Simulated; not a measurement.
# CH5FS2Si: one molecule under many settings, part 2 of 2

Gaussian basis; the settings change from run to run.

## (9) MP2/cc-pVTZ

This run has relativity set to none, correlated electrons set to all, high accuracy.

The input, in.yaml:

```yaml
crystal:
  periodic: [false, false, false]
  atoms:
    - {symbol: C, position_ang: [-0.829045, -0.496278, 1.057387]}
    - {symbol: Si, position_ang: [0.534973, -0.742770, -0.163231]}
    - {symbol: F, position_ang: [1.886630, -0.157673, 0.464160]}
    - {symbol: S, position_ang: [0.171891, 0.195593, -2.046834]}
    - {symbol: S, position_ang: [-0.201612, 2.116865, -1.381611]}
    - {symbol: H, position_ang: [-0.559840, -0.947558, 2.015656]}
    - {symbol: H, position_ang: [-1.019683, 0.566911, 1.214080]}
    - {symbol: H, position_ang: [-1.746373, -0.966129, 0.695762]}
    - {symbol: H, position_ang: [0.772903, -2.166096, -0.508714]}
    - {symbol: H, position_ang: [1.073255, 2.545935, -1.343656]}
basis:
  gaussian: {orbitals: cc-pVTZ}
hamiltonian: {xc: {name: HF}, pseudopotentials: {relativity: none}}
correlation: {method: mp2, electrons: all}
accuracy: high
output: {forces: true}
```

Started as:

```
dft run in.yaml --threads 4 --pin off --events-out ev --progress --plain --max-ram 10444MiB
```

What it wrote:

```text
Functional definition: HF
  name "HF"
  cite "Fock, Z. Phys. 61, 126 (1930) doi:10.1007/BF01340294"
  parent pbe
  exchange = exact_x
  correlation = 0
4095 factors; integrals over basis functions are off by at most 4.4e-9 eV
mean field evaluation 1: about -33314.9173 eV, gradient 3.5e1 eV
mean field evaluation 2: about -33315.2996 eV, gradient 3.6e1 eV
mean field evaluation 4: about -33318.2771 eV, gradient 3.7e0 eV
mean field evaluation 8: about -33318.3351 eV, gradient 2.4e-1 eV
mean field evaluation 16: about -33318.3355 eV, gradient 4.0e-7 eV
mean field -33318.33547786 eV, -1224.4262448325 hartree, gradient 1.4e-8 eV, S^2 0.000000; 0 other end points of the search recorded, 0 dependent functions left out
reference -33318.33547786 eV, -1224.4262448325 hartree; 33, 33 occupied and 199, 199 virtual orbitals, 4095 factors
second order -28.86006395 eV of doubles, -0.00000000 eV of singles
the calculation of the forces begins
Total energy: -33347.19554181 eV, -1225.4868326205 hartree
Atom 0 at    -0.829045    -0.496278     1.057387 Å, force    -0.170992     0.032569     0.118575 eV/Å
Atom 1 at     0.534973    -0.742770    -0.163231 Å, force    -0.168207    -0.247113    -0.112634 eV/Å
Atom 2 at     1.886630    -0.157673     0.464160 Å, force     0.201234     0.097488     0.099098 eV/Å
Atom 3 at     0.171891     0.195593    -2.046834 Å, force     0.034258    -0.189563    -0.083209 eV/Å
Atom 4 at    -0.201612     2.116865    -1.381611 Å, force     0.170310     0.234833     0.112134 eV/Å
Atom 5 at    -0.559840    -0.947558     2.015656 Å, force    -0.053453     0.094936    -0.213298 eV/Å
Atom 6 at    -1.019683     0.566911     1.214080 Å, force     0.049826    -0.237241    -0.036401 eV/Å
Atom 7 at    -1.746373    -0.966129     0.695762 Å, force     0.193940     0.106702     0.081025 eV/Å
Atom 8 at     0.772903    -2.166096    -0.508714 Å, force    -0.046023     0.209382     0.048849 eV/Å
Atom 9 at     1.073255     2.545935    -1.343656 Å, force    -0.210896    -0.101994    -0.014138 eV/Å
Dipole moment:    -0.130829    -0.043922     0.197702 e Å
```

Run time: 40 s. Hardware: 4 threads of AMD EPYC 7B13, shared host; peak memory 1.8 GiB.

Largest force 0.319 eV/Å, dipole 1.16 D.

## (10) PBE-QIDH/ANO-RCC-VTZP

Set apart from the defaults: density fitting with def2-universal-jkfit, high accuracy.

in.yaml, as its differences from that of step 9:

```diff
@@ -14,5 +14,4 @@
 basis:
-  gaussian: {orbitals: cc-pVTZ}
-hamiltonian: {xc: {name: HF}, pseudopotentials: {relativity: none}}
-correlation: {method: mp2, electrons: all}
+  gaussian: {orbitals: ANO-RCC-VTZP, fitting: {mean_field: def2-universal-jkfit}}
+hamiltonian: {xc: {name: PBE-QIDH}}
 accuracy: high
```

Launched as before.

What it wrote:

```text
Functional definition: PBE-QIDH
  name "PBE-QIDH"
  cite "Brémond, Sancho-García, Pérez-Jiménez & Adamo, J. Chem. Phys. 141, 031101 (2014) doi:10.1063/1.4890314"
  cite "Perdew, Burke & Ernzerhof, Phys. Rev. Lett. 77, 3865 (1996) doi:10.1103/PhysRevLett.77.3865"
  parameter a = 3^(-1/3)
  parameter c = 1/3
  exchange = (1 - a)*pbe_x + a*exact_x
  correlation = (1 - c)*pbe_c + c*(mp2_os + mp2_ss)
626 factors; integrals over basis functions are off by at most 5.7e-1 eV
mean field evaluation 1: about -33433.7630 eV, gradient 4.0e1 eV
mean field evaluation 2: about -33433.7634 eV, gradient 4.0e1 eV
mean field evaluation 4: about -33437.0789 eV, gradient 3.6e0 eV
mean field evaluation 8: about -33437.1087 eV, gradient 5.4e-2 eV
mean field evaluation 16: about -33437.1087 eV, gradient 2.3e-5 eV
mean field -33437.10868544 eV, -1228.7910797037 hartree, gradient 5.3e-8 eV, S^2 0.000000; 0 other end points of the search recorded, 0 dependent functions left out
17 core orbitals not correlated: weight in the atoms' cores, before any rotation towards them, 1.000 or more for the frozen orbitals, at most 0.000 for the correlated occupied ones
reference -33437.10868750 eV, -1228.7910797794 hartree; 16, 16 occupied and 199, 199 virtual orbitals, 626 factors
second order -27.68695993 eV of doubles, -0.00000000 eV of singles
the calculation of the forces begins
Total energy: -33446.33767414 eV, -1229.1302387829 hartree
Relativity: scalar
Atom 0 at    -0.829045    -0.496278     1.057387 Å, force    -0.064805     0.021046     0.053771 eV/Å
Atom 1 at     0.534973    -0.742770    -0.163231 Å, force    -0.006185    -0.102399    -0.006728 eV/Å
Atom 2 at     1.886630    -0.157673     0.464160 Å, force    -0.074514    -0.021077    -0.035664 eV/Å
Atom 3 at     0.171891     0.195593    -2.046834 Å, force     0.009206     0.057820     0.097767 eV/Å
Atom 4 at    -0.201612     2.116865    -1.381611 Å, force     0.222124    -0.017243    -0.004325 eV/Å
Atom 5 at    -0.559840    -0.947558     2.015656 Å, force    -0.043492     0.076632    -0.167453 eV/Å
Atom 6 at    -1.019683     0.566911     1.214080 Å, force     0.034629    -0.183058    -0.027148 eV/Å
Atom 7 at    -1.746373    -0.966129     0.695762 Å, force     0.157705     0.081279     0.062417 eV/Å
Atom 8 at     0.772903    -2.166096    -0.508714 Å, force    -0.023893     0.174761     0.041193 eV/Å
Atom 9 at     1.073255     2.545935    -1.343656 Å, force    -0.210776    -0.087760    -0.013830 eV/Å
Dipole moment:    -0.163951    -0.059862     0.193625 e Å
```

It took 28 s on 4 threads of AMD EPYC 7B13, shared host; peak memory 0.73 GiB.

Largest force 0.229 eV/Å, dipole 1.25 D.

## (11) The runs in one table

| level | charge | multiplicity | geometry | functions | energy (eV) | time |
| --- | --- | --- | --- | --- | --- | --- |
| rPW86-PBE/def2-TZVPP | 0 | 1 | relaxed | 258 | -33424.162 | 4.4 s |
| CAM-B3LYP/def2-SVP | 0 | 1 | relaxed | 107 | -33373.437 | 1.6 s |
| wPBEh/def2-mTZVP | 0 | 1 | relaxed, point charge | 119 | -33375.390 | 1.4 s |
| B3LYP/x2c-TZVPPall | 0 | 1 | relaxed | 258 | -33470.392 | 2.8 s |
| SVWN5/6-31G | 0 | 1 | relaxed | 67 | -33246.994 | 0.75 s |
| SPW92/def2-SVPD | 0 | 1 | relaxed | 161 | -33240.793 | 1.1 s |
| B97/def2-TZVPD | 0 | 1 | relaxed | 257 | -33384.369 | 19 s |
| MP2/cc-pVTZ | 0 | 1 | relaxed | 232 | -33347.196 | 40 s |
| PBE-QIDH/ANO-RCC-VTZP | 0 | 1 | relaxed | 232 | -33446.338 | 28 s |

## (12) What came out

What follows sums up all 2 parts.

```
                                         quantity                value
                                             runs                    9
                                         quickest  SVWN5/6-31G, 0.75 s
                                          slowest    MP2/cc-pVTZ, 40 s
spread of total energies, same state and geometry             229.6 eV
                  dipole, same state and geometry       1.16 to 1.75 D
```

Run time spans a factor of 53, from SVWN5/6-31G to MP2/cc-pVTZ. The jobs differ in tasks and options as well as level. The totals spread over 230 eV; they can't be compared across methods or bases. Some of these runs are scalar-relativistic and others not, which shifts the totals of all-electron atoms past neon by several eV an atom and more; core potentials, where a basis has them, take the core out of the total altogether. At the PBE0-D4/def2-TZVP geometry and in the same state, the sound runs without point charges leave forces up to 3.57 eV/Å (SVWN5/6-31G). At that geometry and state the dipole changes by 52 % between the lowest and highest value.
